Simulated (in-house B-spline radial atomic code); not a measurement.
# Ac⁶²⁺: excited configurations

Aim: the energies of several excited configurations of Ac⁶²⁺ above a reference configuration, each from its own self-consistent run.

Method: Dirac-Hartree-Fock, average of configuration, Fermi nucleus, basis-set limit. Code: in-house B-spline radial atomic code version 1.

## (1) The atom as given

```
element       : actinium (Z = 89)
charge        : +62
electrons     : 27
configuration : [Ar] 3d9
Hamiltonian   : Dirac-Coulomb
nucleus       : Fermi, rms radius 5.670 fm
```

Outer shells as boxes (Hund's rule):

[Ar] 3d9
```
[Ar] core
3d [↑↓][↑↓][↑↓][↑↓][↑ ]
```

The boxes draw the filling by Hund's rule, which heavy ions in jj coupling don't follow; these runs average over all states of the configuration.

The run's settings:

```ini
Z = 89
electrons = 27.0
configuration = [Ar] 3d9
hamiltonian = dirac
method = hf
spin_polarised = False
nucleus = fermi
rms_radius = 5.669742287528599
mass_number = 227
atomic_mass = 227.027750594
speed_of_light = 137.035999084
```

This reference run was done before. Its total energy is -22311.028503 hartree, and its levels are (the highest eight at most):

```tsv
orbital	occupation	energy (eV)	<r> (bohr)
2s1/2	2	-23921.1	0.05924
2p1/2	2	-23180.6	0.04822
2p3/2	4	-19903.6	0.05791
3s1/2	2	-8711.51	0.1508
3p1/2	2	-8389.00	0.1416
3p3/2	4	-7588.21	0.1574
3d3/2	3.6	-7108.31	0.1356
3d5/2	5.4	-6941.05	0.1403
```

## (2) [Ne] 3s2 3p5 3d10

Changes to the settings of step 1:

```diff
@@ -2,3 +2,3 @@
 electrons = 27.0
-configuration = [Ar] 3d9
+configuration = [Ne] 3s2 3p5 3d10
 hamiltonian = dirac
```

From the run's result record (rounded, not every field):

```text
{
  "status": "converged",
  "iterations": 8,
  "energy [hartree]": {"total": -22279.3741937, "kinetic": 27284.5089694, "nuclear": -52606.7770433, "coulomb": 3330.36494694, "exact_exchange": -287.471066704},
  "breit [hartree]": {"gaunt": 33.77761, "retardation": -3.391456, "frequency_dependence": -0.7996836},
  "qed [hartree]": {"self_energy": 29.0016, "uehling": -6.911773, "wichmann_kroll": 0.3537221},
  "recoil [hartree]": 0.03364086,
  "total_with_corrections [hartree]": -22227.3105334,
  "orbitals [hartree, bohr; first row names the columns]": [
    ["name", "occ", "eps", "<r>"],
    ["1s1/2", 2.0, -4099.5119, 0.014327],
    ["2s1/2", 2.0, -878.74293, 0.059233],
    ["2p1/2", 2.0, -851.61729, 0.04825],
    ["2p3/2", 4.0, -731.09175, 0.057957],
    ["3s1/2", 2.0, -319.5628, 0.15086],
    ["3p1/2", 1.6667, -308.1261, 0.14167],
    ["3p3/2", 3.3333, -278.76486, 0.15743],
    ["3d3/2", 4.0, -260.72149, 0.13568],
    ["3d5/2", 6.0, -254.59963, 0.14045]
  ],
  "sum_r [bohr^k]": {"-1": 591.1969, "1": 2.923447, "2": 0.4412137},
  "energy_minus_base [hartree]": 31.6543092,
  "energy_minus_base_with_corrections [hartree]": 31.3838
}
```

Wall time 0.38 s (1 thread, shared host).

energy_minus_base is the energy less that of the reference run.

## (3) Configuration [Ar] 3d8 5g1

Changes to the settings of step 2:

```diff
@@ -2,3 +2,3 @@
 electrons = 27.0
-configuration = [Ne] 3s2 3p5 3d10
+configuration = [Ar] 3d8 5g1
 hamiltonian = dirac
```

Results of the run:

```text
{
  "status": "converged",
  "iterations": 7,
  "energy [hartree]": {"total": -22133.5003218, "kinetic": 27173.011744, "nuclear": -52238.3051347, "coulomb": 3210.08389393, "exact_exchange": -278.290825011},
  "breit [hartree]": {"gaunt": 33.73218, "retardation": -3.384969, "frequency_dependence": -0.8215122},
  "qed [hartree]": {"self_energy": 29.07369, "uehling": -6.920553, "wichmann_kroll": 0.3542549},
  "recoil [hartree]": 0.03380244,
  "total_with_corrections [hartree]": -22081.4334272,
  "orbitals [hartree, bohr; first row names the columns]": [
    ["name", "occ", "eps", "<r>"],
    ["1s1/2", 2.0, -4104.1312, 0.014329],
    ["2s1/2", 2.0, -884.05079, 0.059208],
    ["2p1/2", 2.0, -856.93361, 0.048193],
    ["2p3/2", 4.0, -736.3929, 0.05786],
    ["3s1/2", 2.0, -323.29792, 0.15022],
    ["3p1/2", 2.0, -311.55623, 0.14106],
    ["3p3/2", 4.0, -281.85068, 0.1567],
    ["3d3/2", 3.2, -264.85221, 0.13475],
    ["3d5/2", 4.8, -258.62378, 0.13946],
    ["5g7/2", 0.44444, -79.967287, 0.43006],
    ["5g9/2", 0.55556, -79.796085, 0.43165]
  ],
  "sum_r [bohr^k]": {"-1": 587.0569, "1": 3.21583, "2": 0.6219398},
  "energy_minus_base [hartree]": 177.528181,
  "energy_minus_base_with_corrections [hartree]": 177.260906
}
```

Run time: 0.62 s. Hardware: 1 thread, shared host.

## (4) Run with [Ar] 3d8 5p1

Changes to the settings of step 3:

```diff
@@ -2,3 +2,3 @@
 electrons = 27.0
-configuration = [Ar] 3d8 5g1
+configuration = [Ar] 3d8 5p1
 hamiltonian = dirac
```

Results of the run:

```text
{
  "status": "converged",
  "iterations": 7,
  "energy [hartree]": {"total": -22145.2872367, "kinetic": 27192.5167773, "nuclear": -52268.2315184, "coulomb": 3209.12806046, "exact_exchange": -278.700556086},
  "breit [hartree]": {"gaunt": 33.8321, "retardation": -3.401752, "frequency_dependence": -0.8253952},
  "qed [hartree]": {"self_energy": 29.08345, "uehling": -6.921155, "wichmann_kroll": 0.3543007},
  "recoil [hartree]": 0.03372749,
  "total_with_corrections [hartree]": -22093.1319651,
  "orbitals [hartree, bohr; first row names the columns]": [
    ["name", "occ", "eps", "<r>"],
    ["1s1/2", 2.0, -4103.8561, 0.01433],
    ["2s1/2", 2.0, -883.98969, 0.059215],
    ["2p1/2", 2.0, -856.83753, 0.048199],
    ["2p3/2", 4.0, -736.3341, 0.057867],
    ["3s1/2", 2.0, -323.46395, 0.15026],
    ["3p1/2", 2.0, -311.71162, 0.14111],
    ["3p3/2", 4.0, -282.0313, 0.15675],
    ["3d3/2", 3.2, -264.98417, 0.13481],
    ["3d5/2", 4.8, -258.76472, 0.13953],
    ["5p1/2", 0.33333, -94.987772, 0.48255],
    ["5p3/2", 0.66667, -89.996788, 0.51025]
  ],
  "sum_r [bohr^k]": {"-1": 587.3931, "1": 3.286856, "2": 0.702151},
  "energy_minus_base [hartree]": 165.741266,
  "energy_minus_base_with_corrections [hartree]": 165.562368
}
```

It took 0.44 s on 1 thread, shared host.

## (5) [Ar] 3d8 6f1

Changes to the settings of step 4:

```diff
@@ -2,3 +2,3 @@
 electrons = 27.0
-configuration = [Ar] 3d8 5p1
+configuration = [Ar] 3d8 6f1
 hamiltonian = dirac
```

Results of the run:

```text
{
  "status": "converged",
  "iterations": 7,
  "energy [hartree]": {"total": -22110.3151636, "kinetic": 27149.8785561, "nuclear": -52171.7957742, "coulomb": 3190.05324692, "exact_exchange": -278.451192373},
  "breit [hartree]": {"gaunt": 33.73999, "retardation": -3.387083, "frequency_dependence": -0.8214272},
  "qed [hartree]": {"self_energy": 29.07321, "uehling": -6.920462, "wichmann_kroll": 0.3542502},
  "recoil [hartree]": 0.03371952,
  "total_with_corrections [hartree]": -22058.2429663,
  "orbitals [hartree, bohr; first row names the columns]": [
    ["name", "occ", "eps", "<r>"],
    ["1s1/2", 2.0, -4104.8761, 0.014329],
    ["2s1/2", 2.0, -884.7942, 0.059209],
    ["2p1/2", 2.0, -857.67649, 0.048193],
    ["2p3/2", 4.0, -737.13673, 0.057861],
    ["3s1/2", 2.0, -324.09926, 0.15024],
    ["3p1/2", 2.0, -312.35163, 0.14108],
    ["3p3/2", 4.0, -282.65653, 0.15672],
    ["3d3/2", 3.2, -265.64252, 0.13477],
    ["3d5/2", 4.8, -259.41694, 0.13949],
    ["6f5/2", 0.42857, -56.816845, 0.73436],
    ["6f7/2", 0.57143, -56.590094, 0.73798]
  ],
  "sum_r [bohr^k]": {"-1": 586.3096, "1": 3.521638, "2": 1.03504},
  "energy_minus_base [hartree]": 200.713339,
  "energy_minus_base_with_corrections [hartree]": 200.451367
}
```

Wall time 0.57 s (1 thread, shared host).

## (6) Run with [Ne] 3s2 3p5 3d9 6p1

Changes to the settings of step 5:

```diff
@@ -2,3 +2,3 @@
 electrons = 27.0
-configuration = [Ar] 3d8 6f1
+configuration = [Ne] 3s2 3p5 3d9 6p1
 hamiltonian = dirac
```

Results of the run:

```text
{
  "status": "converged",
  "iterations": 8,
  "energy [hartree]": {"total": -22084.5218819, "kinetic": 27091.2525722, "nuclear": -52094.0218039, "coulomb": 3194.99813772, "exact_exchange": -276.750787957},
  "breit [hartree]": {"gaunt": 33.50492, "retardation": -3.355902, "frequency_dependence": -0.8015063},
  "qed [hartree]": {"self_energy": 29.01687, "uehling": -6.915175, "wichmann_kroll": 0.3539032},
  "recoil [hartree]": 0.03362458,
  "total_with_corrections [hartree]": -22032.6851481,
  "orbitals [hartree, bohr; first row names the columns]": [
    ["name", "occ", "eps", "<r>"],
    ["1s1/2", 2.0, -4105.3788, 0.014328],
    ["2s1/2", 2.0, -884.43795, 0.059203],
    ["2p1/2", 2.0, -857.38643, 0.048223],
    ["2p3/2", 4.0, -736.76902, 0.057911],
    ["3s1/2", 2.0, -323.57055, 0.15033],
    ["3p1/2", 1.6667, -312.23955, 0.1411],
    ["3p3/2", 3.3333, -282.61271, 0.15672],
    ["3d3/2", 3.6, -265.18054, 0.13489],
    ["3d5/2", 5.4, -258.98198, 0.13961],
    ["6p1/2", 0.33333, -63.904795, 0.72403],
    ["6p3/2", 0.66667, -61.13267, 0.75763]
  ],
  "sum_r [bohr^k]": {"-1": 585.4357, "1": 3.519315, "2": 1.040124},
  "energy_minus_base [hartree]": 226.506621,
  "energy_minus_base_with_corrections [hartree]": 226.009185
}
```

Wall time 0.59 s (1 thread, shared host).

Radial density 4πr²n(r) and radial functions P(r) = rR(r):

```tsv
r (bohr)	4πr²n	3p3/2	3d5/2	6p3/2
0.00135	28.30	0.0190	0.0001	0.0062
0.00202	46.46	0.0395	0.0004	0.0129
0.00301	71.51	0.0804	0.0013	0.0262
0.00448	100.9	0.1595	0.0039	0.0520
0.00667	126.0	0.3063	0.0117	0.0995
0.00995	133.7	0.5608	0.0343	0.1814
0.0148	121.5	0.9456	0.0956	0.3030
0.0221	116.7	1.4135	0.2523	0.4430
0.0329	145.8	1.6992	0.6009	0.5020
0.0491	160.1	1.2846	1.2538	0.2969
0.0731	123.7	-0.2279	2.1389	-0.2528
0.109	125.8	-2.1722	2.7554	-0.6648
0.162	102.4	-2.7216	2.3710	-0.0269
0.242	23.91	-1.4399	1.1258	0.8417
0.361	1.145	-0.2747	0.2219	-0.4848
0.538	0.1763	-0.0127	0.0118	-0.4958
0.801	2.306	0.0000	0.0001	1.5081
1.19	0.2132	0.0000	0.0000	0.4946
1.78	0.0001036	0.0000	0.0000	0.0114
2.65	1.068e-10	0.0000	0.0000	0.0000
```

Clear maxima of the radial density (full grid of the record): 0.0100, 0.040, 0.13, 0.80 bohr.

X-ray form factor of the spherical density:

```tsv
sinθ/λ (1/Å)	f (electrons)
0	27.000
0.1	26.924
0.2	26.707
0.3	26.374
0.4	25.964
0.6	25.047
0.8	24.127
1	23.187
1.4	20.926
1.8	18.265
2.5	13.858
4	7.662
6	4.945
```

## (7) All configurations in order

| net move | configuration | energy above the reference (eV) | with Breit, QED, recoil (eV) | largest <r> (bohr) |
| --- | --- | --- | --- | --- |
| 3p → 3d | [Ne] 3s2 3p5 3d10 | 861.36 | 854.00 | 0.157 |
| 3d → 5p | [Ar] 3d8 5p1 | 4510.05 | 4505.18 | 0.510 |
| 3d → 5g | [Ar] 3d8 5g1 | 4830.79 | 4823.51 | 0.432 |
| 3d → 6f | [Ar] 3d8 6f1 | 5461.69 | 5454.56 | 0.738 |
| 3p → 6p | [Ne] 3s2 3p5 3d9 6p1 | 6163.56 | 6150.02 | 0.758 |

Quantum defects of the promoted electron, δ = n − ζ/√(−2ε) with ζ = 63 and ε its orbital energy in hartree:

| promotion | δ |
| --- | --- |
| 3d → 5p | 0.347 |
| 3d → 5g | 0.015 |
| 3d → 6f | 0.083 |
| 3p → 6p | 0.345 |

**Reading.** The lowest of them is 3p → 3d at 861.36 eV and the highest 3p → 6p at 6163.56 eV. Of those tabulated, the defect is largest for 5p (0.35) and least for 5g (0.02); at this charge much of the defect is relativistic. Two partly filled shells share a symmetry and can mix in the average, which may lower the energy, for: 3p → 6p. These are averages over configurations, without correlation, not spectroscopic levels.
